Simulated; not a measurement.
# ScAl4As: a trial structure relaxed, part 2 of 4

The task: take a trial cell of ScAl4As to zero force and stress.

DFT PBE, scalar-relativistic, plane waves, PAW. Earlier steps stand in the parts before.

## Step 4: Coarse relaxation, continued

The end of the coarse run is made exact in the group found at a tolerance of 0.06 Å and reduced to its primitive cell.

The input, input.yaml:

```yaml
crystal:
  lattice:
    - [4.6259359963, 0.0, 0.0]
    - [-2.3129679981, 4.0061780891, 0.0]
    - [0.0, 0.0, 5.8924456102]
  atoms:
    - { symbol: Sc, position: [0.0, 0.0, 0.0] }
    - { symbol: Al, position: [0.3333333333, 0.6666666667, 0.7327474799] }
    - { symbol: Al, position: [0.3333333333, 0.6666666667, 0.2672525201] }
    - { symbol: Al, position: [0.6666666667, 0.3333333333, 0.7327474799] }
    - { symbol: Al, position: [0.6666666667, 0.3333333333, 0.2672525201] }
    - { symbol: As, position: [0.0, 0.0, 0.5] }
basis:
  ecutwfc: 420
kpoints:
  mp_grid: { grid: [6, 6, 4] }
hamiltonian:
  xc: pbe
scf:
  occupations: { method: gaussian, width: 0.1 }
  lower_state_search: "off"
output:
  forces: true
  stress: true
  eigenvalues: true
relax:
  adjacent_minimum: "off"
  f_tol: 0.04
  max_steps: 70
  cell: { stress_tol: 0.4 }
```

Launch:

```
dft run input.yaml --threads 1 --pin off --max-ram 2560MiB --backend cpu --events-out ev --progress --plain --runs-dir out
```

Standard output:

```text
Warning: RAYON_NUM_THREADS=1 ignored (pool sized by the plan → 1); use --threads N
Engine: dft, x86_64-unknown-linux-gnu
Pseudopotentials: kind: paw
Pseudopotential: Sc, paw, valence charge 11, recommended cutoff 420 eV (normal), Sc.paw
Pseudopotential: Al, paw, valence charge 3, recommended cutoff 420 eV (normal), Al.paw
Pseudopotential: As, paw, valence charge 15, recommended cutoff 420 eV (normal), As.paw
Functional definition: PBE
  parameter kappa = 0.804
  parameter beta = 0.06672455060314922
  exchange = pbe_x(kappa = kappa, mu = beta*pi^2/3)
  correlation = pbe_c(beta = beta)
Crystal: 6 atoms, lattice volume = 109.201 Å³
Basis set: ecut = 420 eV, 2173 PW (Γ), exchange–correlation on 64×64×80 points (8 copies of the dense FFT grid, shifted against one another)
Bands: 25, of which v1, the nominal top of the filled ones, is band 19 counted from 1 (18 counted from 0)
Symmetry: 24 space group operations
Space group: P6/mmm (ITA 191), of the structure as read, at distance tolerance 4.8e-5 Å
k-points: 21 of 144
Non-local potential: Sc, projectors of the file, l = 0: 3, l = 1: 2, l = 2: 3, l = 3: 1
Non-local potential: Al, projectors of the file, l = 0: 2, l = 1: 2, l = 2: 1
Non-local potential: As, projectors of the file, l = 0: 2, l = 1: 2, l = 2: 3, l = 3: 1
PAW form: soft (Blöchl's): semilocal exchange-correlation on the pseudo side does not see the compensation charge
PAW one-centre angular grid: Sc, 590 points (default); XC on 64 Gauss nodes
PAW one-centre angular grid: Al, 110 points (default); XC on 64 Gauss nodes
PAW one-centre angular grid: As, 590 points (default); XC on 64 Gauss nodes
Initial density: superposition of atomic densities (neutral atoms: chi_scale 0, normalization atom), corrected by the library's trained network
Initial wavefunctions: pseudopotential atomic-orbital guess
Functional: x = pbe(κ = 0.804, μ = 0.2195149727645171), c = pbe(β = 0.06672455060314922)
SCF iter   1: F=—  HF=-9142.691257 eV  |F-HF|=—  |Δ(HF+E_count)|=         —  Δρ=2.77e-3  dr2=2.90e-2  ethr=1.77e-3  ⟨swp⟩=5.7  Hψ=2461  notcnv=0
preconditioner: auto → Kerker (q_TF=auto, 2.288 Å⁻¹)  [metal: Δε(μ)=0.064 eV  Ē_g=6.060 eV  σ=0.100 eV  W_gap=0.33  n_scr=22 (ndim 8)  ℏωp=15.9 eV  f_vac=0.000  D(μ)=1.86/eV (n_scr^D=8)]
SCF iter   2: F=—  HF=-9142.687684 eV  |F-HF|=—  |Δ(HF+E_count)|=   3.57e-3  Δρ=1.63e-3  dr2=8.78e-3  ethr=7.64e-5  ⟨swp⟩=1.0  Hψ=693  notcnv=0
SCF iter   3: F=—  HF=-9142.686195 eV  |F-HF|=—  |Δ(HF+E_count)|=   1.49e-3  Δρ=6.25e-4  dr2=1.30e-3  ethr=2.31e-5  ⟨swp⟩=2.1  Hψ=863  notcnv=0
SCF iter   4: F=—  HF=-9142.685765 eV  |F-HF|=—  |Δ(HF+E_count)|=   4.30e-4  Δρ=1.89e-4  dr2=3.93e-5  ethr=3.43e-6  ⟨swp⟩=2.0  Hψ=884  notcnv=0
SCF iter   5: F=—  HF=-9142.685742 eV  |F-HF|=—  |Δ(HF+E_count)|=   2.27e-5  Δρ=6.08e-5  dr2=7.36e-6  ethr=1.03e-7  ⟨swp⟩=2.1  Hψ=880  notcnv=0
SCF iter   6: F=—  HF=-9142.685743 eV  |F-HF|=—  |Δ(HF+E_count)|=   7.86e-8  Δρ=4.38e-5  dr2=3.44e-6  ethr=1.94e-8  ⟨swp⟩=2.0  Hψ=887  notcnv=0
SCF iter   7: F=—  HF=-9142.685741 eV  |F-HF|=—  |Δ(HF+E_count)|=   1.24e-6  Δρ=1.40e-5  dr2=3.13e-7  ethr=9.04e-9  ⟨swp⟩=2.0  Hψ=876  notcnv=0
SCF iter   8: F=-9142.685741 eV  HF=-9142.685741 eV  |F-HF|=4.20e-8  |Δ(HF+E_count)|=   1.10e-7  Δρ=4.60e-6  dr2=3.67e-8  ethr=2.63e-10  ⟨swp⟩=7.7  Hψ=1971  notcnv=0
SCF 1 converged in 8 iterations: F = -9142.685741 eV  dr2 = 3.67e-8
relax step   1: F+E_penalty+E_count = -9142.68574112 eV  Δ(F+E_penalty+E_count) = +0.000e0 eV  max|allowed force component| = 1.871e-1 eV/Å  Δτ_max = 0.0000 Å  P = -0.434 GPa  Ω = 109.201 Å³  (8 SCF iters, dr2 threshold 1.00e-7 eV, accepted)
Crystal: 6 atoms, lattice volume = 106.872 Å³
Basis set: ecut = 420 eV, 2125 PW (Γ), exchange–correlation on 64×64×80 points (8 copies of the dense FFT grid, shifted against one another)
Initial density: handed on by an earlier stage of this run
Initial wavefunctions: those handed on with the density
iter 1 solved again at ethr=4.41e-4 eV; its pass at ethr=3.10e-3 eV (dr2=1.68e-1 eV) is discarded
SCF iter   1: F=—  HF=-9142.707893 eV  |F-HF|=—  |Δ(HF+E_count)|=         —  Δρ=6.16e-3  dr2=1.69e-1  ethr=4.41e-4  ⟨swp⟩=1.0  Hψ=2974  notcnv=0
preconditioner: auto → Kerker (q_TF=auto, 2.296 Å⁻¹)  [metal: Δε(μ)=0.085 eV  Ē_g=6.030 eV  σ=0.100 eV  W_gap=0.39  n_scr=22 (ndim 8)  ℏωp=16.1 eV  f_vac=0.000  D(μ)=1.77/eV (n_scr^D=8)]
SCF iter   2: F=—  HF=-9142.686818 eV  |F-HF|=—  |Δ(HF+E_count)|=   2.11e-2  Δρ=2.34e-3  dr2=1.94e-2  ethr=4.41e-4  ⟨swp⟩=2.0  Hψ=716  notcnv=0
SCF iter   3: F=—  HF=-9142.683381 eV  |F-HF|=—  |Δ(HF+E_count)|=   3.44e-3  Δρ=1.18e-3  dr2=7.65e-3  ethr=5.11e-5  ⟨swp⟩=1.9  Hψ=618  notcnv=0
SCF iter   4: F=—  HF=-9142.681793 eV  |F-HF|=—  |Δ(HF+E_count)|=   1.59e-3  Δρ=2.54e-4  dr2=8.60e-5  ethr=2.01e-5  ⟨swp⟩=2.0  Hψ=680  notcnv=0
SCF iter   5: F=—  HF=-9142.681795 eV  |F-HF|=—  |Δ(HF+E_count)|=   1.63e-6  Δρ=1.39e-4  dr2=2.15e-5  ethr=2.26e-7  ⟨swp⟩=2.0  Hψ=889  notcnv=0
SCF iter   6: F=—  HF=-9142.681791 eV  |F-HF|=—  |Δ(HF+E_count)|=   3.40e-6  Δρ=4.89e-5  dr2=2.85e-6  ethr=5.65e-8  ⟨swp⟩=2.1  Hψ=861  notcnv=0
SCF iter   7: F=-9142.681791 eV  HF=-9142.681791 eV  |F-HF|=1.82e-8  |Δ(HF+E_count)|=   4.26e-7  Δρ=7.60e-6  dr2=6.96e-8  ethr=1.58e-9  ⟨swp⟩=6.0  Hψ=2247  notcnv=0
SCF 2 converged in 7 iterations: F = -9142.681791 eV  dr2 = 6.96e-8
relax step   2: F+E_penalty+E_count = -9142.68179091 eV  Δ(F+E_penalty+E_count) = +3.950e-3 eV  max|allowed force component| = 2.160e-1 eV/Å  Δτ_max = 0.0603 Å  P = +0.834 GPa  Ω = 106.872 Å³  energy of the carried Pulay correction = +6.689e-4 eV  (7 SCF iters, dr2 threshold 6.00e-7 eV, rejected (line search))
Crystal: 6 atoms, lattice volume = 108.230 Å³
Basis set: ecut = 420 eV, 2149 PW (Γ), exchange–correlation on 64×64×80 points (8 copies of the dense FFT grid, shifted against one another)
iter 1 solved again at ethr=1.38e-4 eV; its pass at ethr=3.10e-3 eV (dr2=5.25e-2 eV) is discarded
SCF iter   1: F=—  HF=-9142.709548 eV  |F-HF|=—  |Δ(HF+E_count)|=         —  Δρ=3.32e-3  dr2=5.27e-2  ethr=1.38e-4  ⟨swp⟩=1.0  Hψ=2705  notcnv=0
preconditioner: auto → Kerker (q_TF=auto, 2.292 Å⁻¹)  [metal: Δε(μ)=0.028 eV  Ē_g=6.103 eV  σ=0.100 eV  W_gap=0.16  n_scr=22 (ndim 8)  ℏωp=16.0 eV  f_vac=0.000  D(μ)=1.43/eV (n_scr^D=2)]
SCF iter   2: F=—  HF=-9142.702851 eV  |F-HF|=—  |Δ(HF+E_count)|=   6.70e-3  Δρ=1.28e-3  dr2=7.35e-3  ethr=1.38e-4  ⟨swp⟩=2.0  Hψ=708  notcnv=0
SCF iter   3: F=—  HF=-9142.701561 eV  |F-HF|=—  |Δ(HF+E_count)|=   1.29e-3  Δρ=6.42e-4  dr2=2.52e-3  ethr=1.93e-5  ⟨swp⟩=1.1  Hψ=528  notcnv=0
SCF iter   4: F=—  HF=-9142.701010 eV  |F-HF|=—  |Δ(HF+E_count)|=   5.51e-4  Δρ=1.38e-4  dr2=2.68e-5  ethr=6.64e-6  ⟨swp⟩=2.0  Hψ=681  notcnv=0
SCF iter   5: F=—  HF=-9142.700972 eV  |F-HF|=—  |Δ(HF+E_count)|=   3.78e-5  Δρ=4.13e-5  dr2=4.04e-6  ethr=7.06e-8  ⟨swp⟩=2.0  Hψ=907  notcnv=0
SCF iter   6: F=—  HF=-9142.700971 eV  |F-HF|=—  |Δ(HF+E_count)|=   1.19e-6  Δρ=1.90e-5  dr2=4.76e-7  ethr=1.06e-8  ⟨swp⟩=2.0  Hψ=885  notcnv=0
SCF iter   7: F=—  HF=-9142.700970 eV  |F-HF|=—  |Δ(HF+E_count)|=   1.57e-6  Δρ=4.36e-6  dr2=4.41e-8  ethr=1.25e-9  ⟨swp⟩=2.1  Hψ=640  notcnv=0
SCF iter   8: F=-9142.700970 eV  HF=-9142.700970 eV  |F-HF|=8.71e-10  |Δ(HF+E_count)|=   1.07e-8  Δρ=9.29e-7  dr2=1.27e-9  ethr=1.01e-11  ⟨swp⟩=2.6  Hψ=1930  notcnv=0
SCF 3 converged in 8 iterations: F = -9142.700970 eV  dr2 = 1.27e-9
relax step   3: F+E_penalty+E_count = -9142.70096970 eV  Δ(F+E_penalty+E_count) = -1.523e-2 eV  max|allowed force component| = 1.975e-2 eV/Å  Δτ_max = 0.0291 Å  P = -0.062 GPa  Ω = 108.230 Å³  energy of the carried Pulay correction = +2.771e-4 eV  (8 SCF iters, accepted)
Initial wavefunctions: pseudopotential atomic-orbital guess (no wavefunctions were taken with the density)
iter 1 solved again at ethr=2.31e-7 eV; its pass at ethr=3.10e-3 eV (dr2=8.79e-5 eV) is discarded
SCF iter   1: F=—  HF=-9142.700757 eV  |F-HF|=—  |Δ(HF+E_count)|=         —  Δρ=1.22e-5  dr2=3.54e-8  ethr=2.31e-7  ⟨swp⟩=2.7  Hψ=3619  notcnv=0
eigensolver tolerance schedule: the retry pair's looser diagonalisation over-reported the residual by 2477.89 of it (diagonalisation noise at 0.23 of the residual, at the tolerance the schedule requests for it); recorded, not acted on — ethr = c·dr2/N_el stays at c = 1.0e-1
preconditioner: auto → Kerker (q_TF=auto, 2.292 Å⁻¹)  [metal: Δε(μ)=0.094 eV  Ē_g=6.061 eV  σ=0.100 eV  W_gap=0.49  n_scr=22 (ndim 8)  ℏωp=16.0 eV  f_vac=0.000  D(μ)=1.45/eV (n_scr^D=2)]
SCF iter   2: F=—  HF=-9142.700718 eV  |F-HF|=—  |Δ(HF+E_count)|=   3.87e-5  Δρ=6.82e-6  dr2=1.04e-8  ethr=9.33e-11  ⟨swp⟩=2.3  Hψ=940  notcnv=0
SCF iter   3: F=-9142.700718 eV  HF=-9142.700718 eV  |F-HF|=8.17e-9  |Δ(HF+E_count)|=   2.96e-8  Δρ=3.28e-6  dr2=2.32e-9  ethr=1.01e-11  ⟨swp⟩=5.1  Hψ=1816  notcnv=0
SCF 4 converged in 3 iterations: F = -9142.700718 eV  dr2 = 2.32e-9
relax step   4: F+E_penalty+E_count = -9142.70071842 eV  Δ(F+E_penalty+E_count) = +2.513e-4 eV  max|allowed force component| = 1.975e-2 eV/Å  Δτ_max = 0.0000 Å  P = -0.065 GPa  Ω = 108.230 Å³  stress off target by 1.16e-1 GPa  SCF on the basis re-selected at this cell (its energy is not comparable with the rows above)  (3 SCF iters)
basis re-selected at this cell: Δ(F+E_penalty+E_count) = +2.513e-4 eV, ΔP = -0.003 GPa vs the last step (what re-selecting the basis moved, of the pressure what is left beyond the Pulay correction that the steps carried, after the strain that the cell walked since its last selection, with what the two solves' SCF thresholds leave and, on support functions, any second-order correction that the steps lacked; it is no measure of the basis error at this ecutwfc). This SCF's stress stands 1.16e-1 GPa from its target on what of the cell is left free (relax.cell.stress_tol is 4.00e-1 GPa) and its largest allowed force component is 1.98e-2 eV/Å (relax.f_tol is 4.00e-2 eV/Å): within both
SCF converged after 3 iterations
Free energy (F): -9142.700718 eV
Harris-Foulkes:  -9142.700718 eV  (|F-HF|=8.17e-9)
Internal energy: -9142.693460 eV  (E = F + TS)
E sigma→0 (E₀):  -9142.697089 eV
Entropy (-TS):   -0.007259 eV (-1.210 meV/atom)
Fermi energy:    9.249642 eV
--- Per-component energies (eV) ---
  E_band       = -370.182443
  E_kinetic    = 454.002958
  E_local      = -3166.789282  (includes V_loc(G=0)·N_el)
  E_nonlocal   = -545.033683
  E_hartree    = 1555.420524
  E_xc         = -342.634939
  E_vxc        = -324.420889  (∫ρ·V_xc dr)
  E_paw        = -4660.144059  (= ΣΔE_a)
  E_vpaw       = 101.215214  (= ΣTr[D̂ρ^β])
  E_aug_tail   = 0.000010  (compensation charges beyond the density's cutoff)
  E_ewald      = -2437.514990
  E_smearing   = -0.007259  (= −TS)
  E_closure    = 0.000000  (closes the sum)
  Σ components = -9142.700718   (vs F -9142.700718, Δ=0.00e0)
--- Forces (eV/Å), atoms counted from 1 ---
  atom   1  Sc     0.00000000     0.00000000     0.00000000
  atom   2  Al    -0.00000000    -0.00000000    -0.01975076
  atom   3  Al    -0.00000000    -0.00000000     0.01975076
  atom   4  Al     0.00000000     0.00000000    -0.01975076
  atom   5  Al     0.00000000     0.00000000     0.01975076
  atom   6  As     0.00000000     0.00000000     0.00000000
  max |Σ_I F_I| component: 1.04e-17 eV/Å
--- Stress (GPa, compression-positive) ---
       -0.039500      -0.000000      -0.000000
       -0.000000      -0.039500      -0.000000
       -0.000000      -0.000000      -0.115954
  P = ⅓ Tr σ = -0.0650 GPa (-0.650 kbar)
--- Band table (eV; the first three rows and the last of 21) ---
  k-point 0: bands = ["-40.4744", "-26.9488", "-26.9488", "-26.9044", "-26.9044", "-26.8950", "-19.1409", "-19.1409", "-19.1109", "-3.2884", "2.1028", "2.6296", "6.1877", "6.1877", "6.2137", "6.8888", "6.8888", "8.1002", "9.1898", "9.1898", "9.8487", "10.3950", "10.3950", "10.7611", "10.7611"]
  k-point 1: bands = ["-40.4744", "-26.9488", "-26.9488", "-26.9044", "-26.9044", "-26.8953", "-19.1408", "-19.1408", "-19.1109", "-3.1883", "1.1597", "3.6171", "6.0945", "6.0945", "6.4301", "7.1162", "7.1162", "8.3497", "8.7880", "9.0673", "9.0673", "9.6386", "9.6386", "10.3723", "12.1240"]
  k-point 2: bands = ["-40.4744", "-26.9488", "-26.9488", "-26.9044", "-26.9044", "-26.8956", "-19.1408", "-19.1408", "-19.1109", "-3.0765", "0.6523", "4.2841", "6.0115", "6.0115", "6.1926", "7.5984", "7.5984", "8.1431", "8.1431", "8.8831", "9.0435", "9.4262", "10.5871", "10.5871", "10.9314"]
  k-point 20: bands = ["-40.4740", "-26.9486", "-26.9486", "-26.9045", "-26.9045", "-26.8955", "-19.1474", "-19.1474", "-19.1092", "-2.1189", "2.0108", "2.0108", "3.4439", "3.4439", "4.0178", "8.6098", "8.9108", "9.3418", "9.3418", "9.8049", "9.8049", "9.9691", "9.9691", "12.0665", "12.0665"]
--- Relaxed structure (3 steps of the walk, 2 accepted, 1 SCFs on fresh bases) ---
  F+E_penalty+E_count = -9142.70071842 eV   max|allowed force component| = 1.975e-2 eV/Å   (the final SCF, on the basis selected at the relaxed cell)
  cell:  # Å, volume = 108.2299 Å³
    - [4.632793245960993, -2.891018933528653e-11, 1.5508806284455336e-45]
    - [-2.316396622955459, 4.012116641497643, -2.152290997256154e-34]
    - [0.0, -3.1656749541794185e-34, 5.822785071779655]
  atoms:
    - { symbol: Sc, position: [-1.8963974422751376e-36, 2.8877783070326823e-35, -2.5737787947340145e-85] }
    - { symbol: Al, position: [0.3333333333333332, 0.6666666666666665, 0.7376859894225563] }
    - { symbol: Al, position: [0.3333333333333332, 0.6666666666666665, 0.2623140105774437] }
    - { symbol: Al, position: [0.6666666666666664, 0.33333333333333326, 0.7376859894225563] }
    - { symbol: Al, position: [0.6666666666666664, 0.33333333333333326, 0.2623140105774437] }
    - { symbol: As, position: [-1.9950466365312445e-35, 1.1851575710805228e-35, 0.5] }
```

Wall time 28 s (1 thread of Intel Xeon at 2.50GHz (Skylake/Cascade Lake), shared host); peak memory 0.43 GiB.

Relaxation path:

| step | E - E(step 1) (eV/cell) | largest force component (eV/Å) | pressure (GPa) | volume (Å³) |
| --- | --- | --- | --- | --- |
| 1 | 0.0000 | 0.1871 | -0.43 | 109.20 |
| 2 | 0.0039 | 0.2160 | 0.83 | 106.87 |
| 3 | -0.0152 | 0.0197 | -0.06 | 108.23 |
| 4 | -0.0150 | 0.0198 | -0.06 | 108.23 |

Step 1 is the start. Step 4 repeats the geometry before it on a plane-wave basis chosen anew for that cell, so its energy need not be comparable with the rows above. Step 2 was tried and not accepted.

|  | before | after | change |
| --- | --- | --- | --- |
| a (Å) | 4.626 | 4.633 | +0.1 % |
| b (Å) | 4.626 | 4.633 | +0.1 % |
| c (Å) | 5.892 | 5.823 | -1.2 % |
| volume (Å³/atom) | 18.20 | 18.04 | -0.9 % |
| shortest distance (Å) | 2.671 | 2.675 | +0.1 % |
| space group (0.01 Å) | P6/mmm | P6/mmm | same |

Forces and stress were held to the start's 24 operations: a distortion of lower symmetry was not tested.

## Step 5: Spin check on a coarse mesh

The input, input.yaml:

```yaml
crystal:
  lattice:
    - [4.632793246, 0.0, 0.0]
    - [-2.316396623, 4.0121166415, 0.0]
    - [0.0, 0.0, 5.8227850718]
  atoms:
    - { symbol: Sc, position: [0.0, 0.0, 0.0], spin: 1.0 }
    - { symbol: Al, position: [0.3333333333, 0.6666666667, 0.7376859894] }
    - { symbol: Al, position: [0.3333333333, 0.6666666667, 0.2623140106] }
    - { symbol: Al, position: [0.6666666667, 0.3333333333, 0.7376859894] }
    - { symbol: Al, position: [0.6666666667, 0.3333333333, 0.2623140106] }
    - { symbol: As, position: [0.0, 0.0, 0.5] }
basis:
  ecutwfc: 420
kpoints:
  mp_grid: { grid: [6, 6, 4] }
hamiltonian:
  xc: pbe
scf:
  occupations: { method: gaussian, width: 0.1 }
  lower_state_search: "off"
output:
  forces: true
  stress: true
  eigenvalues: true
  populations: true
magnetization:
  spin_polarized: true
```

Launch:

```
dft run input.yaml --threads 1 --pin off --max-ram 2560MiB --backend cpu --events-out ev --progress --plain --runs-dir out
```

Standard output, cut to the lines that bear on the results:

```text
[...]
SCF converged after 15 iterations
Magnetization: 0.0000 μB (19.0000 up, 19.0000 down)
Absolute magnetization: 0.0000 μB (∫|ρ↑−ρ↓|, with the PAW one-centre terms)
Spin contamination: 0.0000 ħ² per cell (⟨S²⟩ above its minimum at these occupations)
[...]
        0.000000       0.000000      -0.115955
  P = ⅓ Tr σ = -0.0650 GPa (-0.650 kbar)
--- Band table (eV; the first three rows and the last of 42) ---
[... band rows left out ...]
[...]
--- Löwdin populations: 6 sites ---
  site symbol       q [e]    m [muB]
     0     Sc     10.4149    -0.0000
     1     Al      3.0966     0.0000
     2     Al      3.0966     0.0000
     3     Al      3.0966     0.0000
     4     Al      3.0966     0.0000
     5     As     14.9366    -0.0000
  spilling = 0.006896 (of n_electrons = 38.000000)
```

It took 25 s on 1 thread of Intel Xeon at 2.50GHz (Skylake/Cascade Lake), shared host; peak memory 0.45 GiB.

Site by site:

| atom | Löwdin electrons |
| --- | --- |
| Sc1 | 10.41 |
| Al2 | 3.10 |
| Al3 | 3.10 |
| Al4 | 3.10 |
| Al5 | 3.10 |
| As6 | 14.94 |

The Löwdin counts miss 0.26 of the 38 electrons, which the atomic orbitals do not span, so they are no charges.

The same cell is solved with trial moments on Sc. The largest site moment that stays is 0.00 μB and the cell's total 0.00 μB. The workflow keeps spin only above 0.25 μB on a site, so the next run goes without spin.

(Continued in part 3 of 4.)
